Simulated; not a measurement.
# Monolayer ZnIn2S4: relaxation and tunnelling images, part 2 of 3

The task: relax monolayer ZnIn2S4 and compute the vacuum tail of its states by energy, as an STM tip samples it.

DFT PBE+D3(BJ), scalar-relativistic, plane waves, PAW.

## (4) Relaxing the atoms

input.yaml reads:

```yaml
crystal:
  lattice:
    - [3.8851772055, 2.9e-09, 0.0]
    - [-1.9425886053, 3.3646621567, 0.0]
    - [0.0, 0.0, 26.4441480813]
  atoms:
    - { symbol: S, position: [0.6666666667, 0.3333333333, 0.3214321737] }
    - { symbol: Zn, position: [0.0, 0.0, 0.3333019514] }
    - { symbol: S, position: [0.0, 0.0, 0.4374639189] }
    - { symbol: In, position: [0.6666666667, 0.3333333333, 0.4834723996] }
    - { symbol: S, position: [0.3333333333, 0.6666666667, 0.5438439745] }
    - { symbol: In, position: [0.3333333333, 0.6666666667, 0.6349460506] }
    - { symbol: S, position: [0.6666666667, 0.3333333333, 0.6785678263] }
basis:
  ecutwfc: 420.0
  fft_grid_basis: typed
kpoints:
  mp_grid: { grid: [9, 9, 1] }
hamiltonian:
  xc: pbe
  dispersion: d3bj
  pseudopotentials: { kind: paw }
scf:
  occupations: { method: gaussian, width: 0.05 }
output:
  forces: true
  eigenvalues: true
efield:
  axis: 3
  dipole_correction: true
  ramp_width: 0.04
relax:
  adjacent_minimum: "off"
  f_tol: 0.04
  max_steps: 40
```

Command:

```bash
$ dft run input.yaml --threads 1 --pin off --max-ram 2211MiB --backend cpu --events-out ev --progress --plain --runs-dir out
```

What it wrote:

```text
Warning: RAYON_NUM_THREADS=1 ignored (pool sized by the plan → 1); use --threads N
Engine: dft, aarch64-unknown-linux-gnu
Pseudopotentials: kind: paw
Pseudopotential: S, paw, valence charge 6, recommended cutoff 420 eV (normal), S.paw
Pseudopotential: Zn, paw, valence charge 12, recommended cutoff 420 eV (normal), Zn.paw
Pseudopotential: In, paw, valence charge 13, recommended cutoff 420 eV (normal), In.paw
Functional definition: PBE
  parameter kappa = 0.804
  parameter beta = 0.06672455060314922
  exchange = pbe_x(kappa = kappa, mu = beta*pi^2/3)
  correlation = pbe_c(beta = beta)
Crystal: 7 atoms, lattice volume = 345.686 Å³
Basis set: ecut = 420 eV, 6809 PW (Γ), exchange–correlation on 54×54×360 points (8 copies of the dense FFT grid, shifted against one another)
Bands: 38, of which v1, the nominal top of the filled ones, is band 31 counted from 1 (30 counted from 0)
Symmetry: 6 space group operations
Space group: P3m1 (ITA 156), of the structure as read, at distance tolerance 7.0e-5 Å
k-points: 12 of 81 (time reversal used)
Non-local potential: S, projectors of the file, l = 0: 2, l = 1: 2, l = 2: 2
Non-local potential: Zn, projectors of the file, l = 0: 2, l = 1: 2, l = 2: 3, l = 3: 1
Non-local potential: In, projectors of the file, l = 0: 2, l = 1: 2, l = 2: 2, l = 3: 2
PAW form: soft (Blöchl's): semilocal exchange-correlation on the pseudo side does not see the compensation charge
PAW one-centre angular grid: S, 110 points (default); XC on 64 Gauss nodes
PAW one-centre angular grid: Zn, 590 points (default); XC on 64 Gauss nodes
PAW one-centre angular grid: In, 590 points (default); XC on 64 Gauss nodes
Initial density: superposition of atomic densities (neutral atoms: chi_scale 0, normalization atom), corrected by the library's trained network
Initial wavefunctions: pseudopotential atomic-orbital guess
Functional: x = pbe(κ = 0.804, μ = 0.2195149727645171), c = pbe(β = 0.06672455060314922)
SCF iter   1: F=—  HF=-18128.645151 eV  |F-HF|=—  |Δ(HF+E_count)|=         —  Δρ=2.01e-3  dr2=3.94e-1  ethr=1.77e-3  p=0.096 e·Å  D=5.01e-2 V/Å  ΔV_dip=-1.32 eV  dr2_dipole=1.97e-1  V_vac-E_F(+/−)=4.72/6.04 eV  ⟨swp⟩=11.4  Hψ=2596  notcnv=0  defer=2
efield: sawtooth ramp at fractional position 0.9800 (placed from the atoms, in the widest stretch of the axis that holds none; the zero of the levels goes with the place), width 0.0400; the density the first Hamiltonian is built on has a dipole p = 0.096 e·Å; the dipole correction subtracts the counter field D = 5.01e-2 V/Å, which shifts the + side's vacuum level by -1.32 eV against the − side's; the planar-averaged density in the ramp window peaks in size at 1.4e-5 e/Å³
preconditioner: auto → Resta (q_TF=auto, 2.049 Å⁻¹)  ε∞=2.6  [insulator: Δε(μ)=0.685 eV  Ē_g=12.263 eV  σ=0.050 eV  W_gap=1.00  n_scr=58 (ndim 8)  ℏωp=15.7 eV  f_vac=0.519  D(μ)=0.00/eV (n_scr^D=0)  ε∞_Penn≈2.6  vacuum switching on, ρ_ref=1.1e-2 e/Å³]
SCF iter   2: F=—  HF=-18128.811478 eV  |F-HF|=—  |Δ(HF+E_count)|=   1.66e-1  Δρ=1.03e-2  dr2=9.42e0  ethr=6.36e-4  p=0.267 e·Å  D=1.40e-1 V/Å  ΔV_dip=-3.70 eV  dr2_dipole=5.46e0  V_vac-E_F(+/−)=3.08/6.78 eV  ⟨swp⟩=3.2  Hψ=698  notcnv=0  defer=31  recentre
preconditioner: auto → LDOS  [metal: Δε(μ)=0.031 eV  Ē_g=11.868 eV  σ=0.050 eV  W_gap=0.33  n_scr=58 (ndim 8)  ℏωp=15.7 eV  f_vac=0.519  D(μ)=6.51/eV (n_scr^D=14)  β→1.0]
SCF iter   3: F=—  HF=-18128.621721 eV  |F-HF|=—  |Δ(HF+E_count)|=   1.90e-1  Δρ=1.61e-3  dr2=2.51e-1  ethr=6.36e-4  p=0.114 e·Å  D=5.98e-2 V/Å  ΔV_dip=-1.58 eV  dr2_dipole=1.28e-1  V_vac-E_F(+/−)=4.59/6.17 eV  ⟨swp⟩=2.9  Hψ=697  notcnv=0  defer=10
SCF iter   4: F=—  HF=-18128.603326 eV  |F-HF|=—  |Δ(HF+E_count)|=   1.84e-2  Δρ=1.26e-3  dr2=1.73e-1  ethr=4.05e-4  p=0.131 e·Å  D=6.84e-2 V/Å  ΔV_dip=-1.81 eV  dr2_dipole=9.08e-2  V_vac-E_F(+/−)=4.48/6.29 eV  ⟨swp⟩=1.2  Hψ=555  notcnv=0  defer=15
SCF iter   5: F=—  HF=-18128.583535 eV  |F-HF|=—  |Δ(HF+E_count)|=   1.98e-2  Δρ=6.20e-4  dr2=1.03e-2  ethr=2.78e-4  p=0.166 e·Å  D=8.67e-2 V/Å  ΔV_dip=-2.29 eV  dr2_dipole=1.95e-3  V_vac-E_F(+/−)=4.16/6.46 eV  ⟨swp⟩=2.8  Hψ=510  notcnv=0  defer=15
SCF iter   6: F=—  HF=-18128.589475 eV  |F-HF|=—  |Δ(HF+E_count)|=   5.94e-3  Δρ=1.15e-3  dr2=1.03e-1  ethr=1.66e-5  p=0.198 e·Å  D=1.04e-1 V/Å  ΔV_dip=-2.74 eV  dr2_dipole=6.06e-2  V_vac-E_F(+/−)=3.83/6.58 eV  ⟨swp⟩=2.7  Hψ=778  notcnv=0  defer=27
SCF iter   7: F=—  HF=-18128.582923 eV  |F-HF|=—  |Δ(HF+E_count)|=   6.55e-3  Δρ=3.01e-4  dr2=3.77e-3  ethr=1.66e-5  p=0.165 e·Å  D=8.62e-2 V/Å  ΔV_dip=-2.28 eV  dr2_dipole=1.93e-3  V_vac-E_F(+/−)=4.20/6.48 eV  ⟨swp⟩=2.2  Hψ=602  notcnv=0  defer=27
SCF iter   8: F=—  HF=-18128.582445 eV  |F-HF|=—  |Δ(HF+E_count)|=   4.78e-4  Δρ=1.06e-4  dr2=4.22e-4  ethr=6.08e-6  p=0.170 e·Å  D=8.90e-2 V/Å  ΔV_dip=-2.35 eV  dr2_dipole=2.05e-4  V_vac-E_F(+/−)=4.13/6.48 eV  ⟨swp⟩=1.0  Hψ=552  notcnv=0  defer=25
SCF iter   9: F=—  HF=-18128.582505 eV  |F-HF|=—  |Δ(HF+E_count)|=   6.05e-5  Δρ=8.44e-5  dr2=6.58e-4  ethr=6.81e-7  p=0.169 e·Å  D=8.82e-2 V/Å  ΔV_dip=-2.33 eV  dr2_dipole=3.87e-4  V_vac-E_F(+/−)=4.15/6.48 eV  ⟨swp⟩=1.0  Hψ=429  notcnv=0  defer=25
SCF iter  10: F=—  HF=-18128.582429 eV  |F-HF|=—  |Δ(HF+E_count)|=   7.65e-5  Δρ=4.92e-5  dr2=1.70e-4  ethr=6.81e-7  p=0.170 e·Å  D=8.92e-2 V/Å  ΔV_dip=-2.36 eV  dr2_dipole=9.54e-5  V_vac-E_F(+/−)=4.12/6.48 eV  ⟨swp⟩=1.6  Hψ=438  notcnv=0  defer=25
SCF iter  11: F=-18128.582376 eV  HF=-18128.582406 eV  |F-HF|=3.02e-5  |Δ(HF+E_count)|=   2.25e-5  Δρ=2.38e-5  dr2=2.05e-5  ethr=6.45e-8  p=0.172 e·Å  D=8.98e-2 V/Å  ΔV_dip=-2.37 eV  dr2_dipole=1.11e-5  V_vac-E_F(+/−)=4.11/6.48 eV  ⟨swp⟩=15.0  Hψ=2163  notcnv=0
SCF 1 converged in 11 iterations: F = -18128.582376 eV  dr2 = 2.05e-5
relax step   1: F+E_penalty+E_count = -18128.58237626 eV  Δ(F+E_penalty+E_count) = +0.000e0 eV  max|allowed force component| = 2.188e-2 eV/Å  Δτ_max = 0.0000 Å  (11 SCF iters, dr2 threshold 4.00e-5 eV, accepted)
Initial density: handed on by an earlier stage of this run
Initial wavefunctions: those handed on with the density
iter 1 solved again at ethr=3.34e-8 eV; its pass at ethr=3.10e-3 eV (dr2=2.07e-5 eV) is discarded
SCF iter   1: F=—  HF=-18128.582464 eV  |F-HF|=—  |Δ(HF+E_count)|=         —  Δρ=2.38e-5  dr2=2.07e-5  ethr=3.34e-8  p=0.172 e·Å  D=8.98e-2 V/Å  ΔV_dip=-2.37 eV  dr2_dipole=1.12e-5  V_vac-E_F(+/−)=4.11/6.48 eV  ⟨swp⟩=1.0  Hψ=1200  notcnv=0
efield: sawtooth ramp at fractional position 0.9800 (handed on by an earlier solve), width 0.0400; the density the first Hamiltonian is built on has a dipole p = 0.172 e·Å; the dipole correction subtracts the counter field D = 8.98e-2 V/Å, which shifts the + side's vacuum level by -2.37 eV against the − side's; the planar-averaged density in the ramp window peaks in size at 1.5e-6 e/Å³
preconditioner: auto → LDOS  [metal: Δε(μ)=0.000 eV  Ē_g=12.109 eV  σ=0.050 eV  W_gap=0.00  n_scr=58 (ndim 8)  ℏωp=15.7 eV  f_vac=0.519  D(μ)=0.56/eV (n_scr^D=4)  β→1.0]
SCF iter   2: F=—  HF=-18128.582404 eV  |F-HF|=—  |Δ(HF+E_count)|=   5.98e-5  Δρ=1.38e-5  dr2=4.02e-6  ethr=3.34e-8  p=0.172 e·Å  D=9.01e-2 V/Å  ΔV_dip=-2.38 eV  dr2_dipole=5.53e-9  V_vac-E_F(+/−)=4.10/6.48 eV  ⟨swp⟩=1.6  Hψ=452  notcnv=0
SCF iter   3: F=—  HF=-18128.582405 eV  |F-HF|=—  |Δ(HF+E_count)|=   1.35e-6  Δρ=2.00e-5  dr2=1.08e-5  ethr=6.49e-9  p=0.172 e·Å  D=9.00e-2 V/Å  ΔV_dip=-2.38 eV  dr2_dipole=2.42e-6  V_vac-E_F(+/−)=4.10/6.48 eV  ⟨swp⟩=2.0  Hψ=632  notcnv=0  recentre
SCF iter   4: F=—  HF=-18128.582404 eV  |F-HF|=—  |Δ(HF+E_count)|=   1.64e-6  Δρ=3.62e-6  dr2=2.91e-7  ethr=6.49e-9  p=0.172 e·Å  D=9.01e-2 V/Å  ΔV_dip=-2.38 eV  dr2_dipole=4.80e-9  V_vac-E_F(+/−)=4.10/6.48 eV  ⟨swp⟩=2.0  Hψ=625  notcnv=0
SCF iter   5: F=-18128.582404 eV  HF=-18128.582404 eV  |F-HF|=6.17e-8  |Δ(HF+E_count)|=   1.03e-8  Δρ=1.55e-6  dr2=2.83e-8  ethr=1.61e-10  p=0.172 e·Å  D=9.01e-2 V/Å  ΔV_dip=-2.38 eV  dr2_dipole=1.73e-10  V_vac-E_F(+/−)=4.10/6.48 eV  ⟨swp⟩=9.2  Hψ=1986  notcnv=0
SCF 2 converged in 5 iterations: F = -18128.582404 eV  dr2 = 2.83e-8
relax step   2: F+E_penalty+E_count = -18128.58240367 eV  Δ(F+E_penalty+E_count) = -2.742e-5 eV  max|allowed force component| = 1.974e-2 eV/Å  Δτ_max = 0.0000 Å  (5 SCF iters, accepted)
SCF converged after 5 iterations
Free energy (F): -18128.582404 eV
Harris-Foulkes:  -18128.582404 eV  (|F-HF|=6.17e-8)
Internal energy: -18128.581707 eV  (E = F + TS)
E sigma→0 (E₀):  -18128.582055 eV
Entropy (-TS):   -0.000697 eV (-0.100 meV/atom)
Fermi energy:    0.432879 eV
Dipole field:    D = 0.090076 V/Å  (p = 0.172079 e·Å, saw-weighted, corrected)
Work function:   Φ+ = 4.0958 eV   Φ− = 6.4778 eV
Levels:          The Fermi level and band energies are counted from a zero that moves with the ramp; work functions are not
--- Per-component energies (eV) ---
  E_band       = -527.726599
  E_kinetic    = 1043.680610
  E_local      = -41759.590908  (includes V_loc(G=0)·N_el)
  E_nonlocal   = 1465.555599
  E_hartree    = 20174.393181
  E_xc         = -953.746380
  E_vxc        = -597.218214  (∫ρ·V_xc dr)
  E_paw        = -12543.610388  (= ΣΔE_a)
  E_vpaw       = -1030.312290  (= ΣTr[D̂ρ^β])
  E_aug_tail   = -0.000302  (compensation charges beyond the density's cutoff)
  E_efield     = 0.007750  (sawtooth field / dipole correction)
  E_vefield    = 1.380583  (∫n·V_field dr)
  E_ewald      = 14446.470353
  E_disp       = -1.741224  (pairwise vdW)
  E_smearing   = -0.000697  (= −TS)
  E_closure    = -0.000000  (closes the sum)
  Σ components = -18128.582404   (vs F -18128.582404, Δ=0.00e0)
--- Forces (eV/Å), atoms counted from 1 ---
  atom   1  S     -0.00000000     0.00000000    -0.00762250
  atom   2  Zn     0.00000000    -0.00000000     0.00619396
  atom   3  S      0.00000000    -0.00000000    -0.00048142
  atom   4  In    -0.00000000     0.00000000     0.00676995
  atom   5  S     -0.00000000     0.00000000    -0.01183211
  atom   6  In    -0.00000000    -0.00000000     0.01974914
  atom   7  S      0.00000000    -0.00000000    -0.01274657
  max |Σ_I F_I| component: 3.04e-5 eV/Å
--- Band table (eV; the first three rows and the last of 12) ---
  k-point 0: bands = ["-15.7236", "-15.5283", "-15.5283", "-15.3722", "-15.3722", "-14.6339", "-14.6339", "-14.6310", "-14.4872", "-14.4872", "-14.3427", "-13.5274", "-12.5314", "-11.5948", "-6.5637", "-5.7584", "-5.7584", "-5.2499", "-5.2040", "-5.2040", "-4.2260", "-2.6342", "-2.6342", "-2.5353", "-1.6628", "-1.6628", "-1.3698", "-1.3698", "-0.7837", "0.2401", "0.4329", "0.4329", "1.6811", "2.8977", "3.4896", "4.1010", "4.3122", "4.3122"]
  k-point 1: bands = ["-15.7301", "-15.5654", "-15.5177", "-15.3836", "-15.3717", "-14.7064", "-14.6246", "-14.5911", "-14.4966", "-14.4852", "-14.1930", "-13.4417", "-12.4197", "-11.5250", "-6.5135", "-5.7578", "-5.7262", "-5.2501", "-5.2180", "-5.2057", "-4.3095", "-3.2112", "-2.7720", "-2.5464", "-2.3129", "-1.9185", "-1.7496", "-1.2997", "-0.4910", "-0.2976", "0.2386", "0.6684", "2.0514", "3.3641", "3.6793", "4.0544", "4.3376", "4.4865"]
  k-point 2: bands = ["-15.7757", "-15.6110", "-15.4929", "-15.4010", "-15.3682", "-14.8315", "-14.6050", "-14.5493", "-14.5058", "-14.4758", "-13.8200", "-13.1966", "-12.1518", "-11.3404", "-6.4542", "-5.7376", "-5.6406", "-5.2905", "-5.2436", "-5.2091", "-4.7561", "-4.1010", "-3.2681", "-3.0904", "-2.5539", "-2.4004", "-2.3531", "-1.4103", "-1.3045", "-0.2332", "-0.2036", "1.2111", "1.9840", "3.0655", "3.9976", "4.6175", "4.7720", "4.8538"]
  k-point 11: bands = ["-15.9080", "-15.6076", "-15.4783", "-15.3883", "-15.3828", "-14.9363", "-14.7566", "-14.4917", "-14.4841", "-14.4715", "-12.6945", "-12.2662", "-11.7106", "-10.8551", "-6.9281", "-6.2506", "-5.5208", "-5.4091", "-5.3219", "-5.2521", "-5.0767", "-4.8372", "-4.6721", "-4.2350", "-3.7310", "-3.3354", "-3.0535", "-2.8079", "-2.2694", "-1.5449", "0.1690", "1.9337", "2.1430", "2.5650", "4.8336", "5.2576", "5.3220", "6.1324"]
--- Relaxed structure (2 steps of the walk, 2 accepted, 0 SCFs on fresh bases) ---
  F+E_penalty+E_count = -18128.58240367 eV   max|allowed force component| = 1.974e-2 eV/Å
  atoms:
    - { symbol: S, position: [0.6666666666666669, 0.3333333333333335, 0.32143217370000005] }
    - { symbol: Zn, position: [1.4727448285398812e-17, 7.401486830888232e-17, 0.3333019514] }
    - { symbol: S, position: [1.4727448285398812e-17, 7.401486830888232e-17, 0.4374639189000001] }
    - { symbol: In, position: [0.6666666666666669, 0.3333333333333335, 0.48347239960000005] }
    - { symbol: S, position: [0.3333333333333335, 0.666666666666667, 0.5438439745000001] }
    - { symbol: In, position: [0.3333333333333335, 0.666666666666667, 0.6349460506000001] }
    - { symbol: S, position: [0.6666666666666669, 0.3333333333333335, 0.6785678263000001] }
```

It took 64 s on 1 thread of Arm Neoverse N1, shared host; peak memory 0.53 GiB.

Relaxation path:

```
step  energy from step 1 (eV/cell)  largest force component (eV/Å)
   1                        0.0000                          0.0219
   2                        0.0000                          0.0197
```

Step 1 is the start.

This gives work function 4.10 eV (top face), 6.48 eV (bottom face); dipole along +c 0.172 e·Å per cell.

(Part 2 of 3 ends here.)
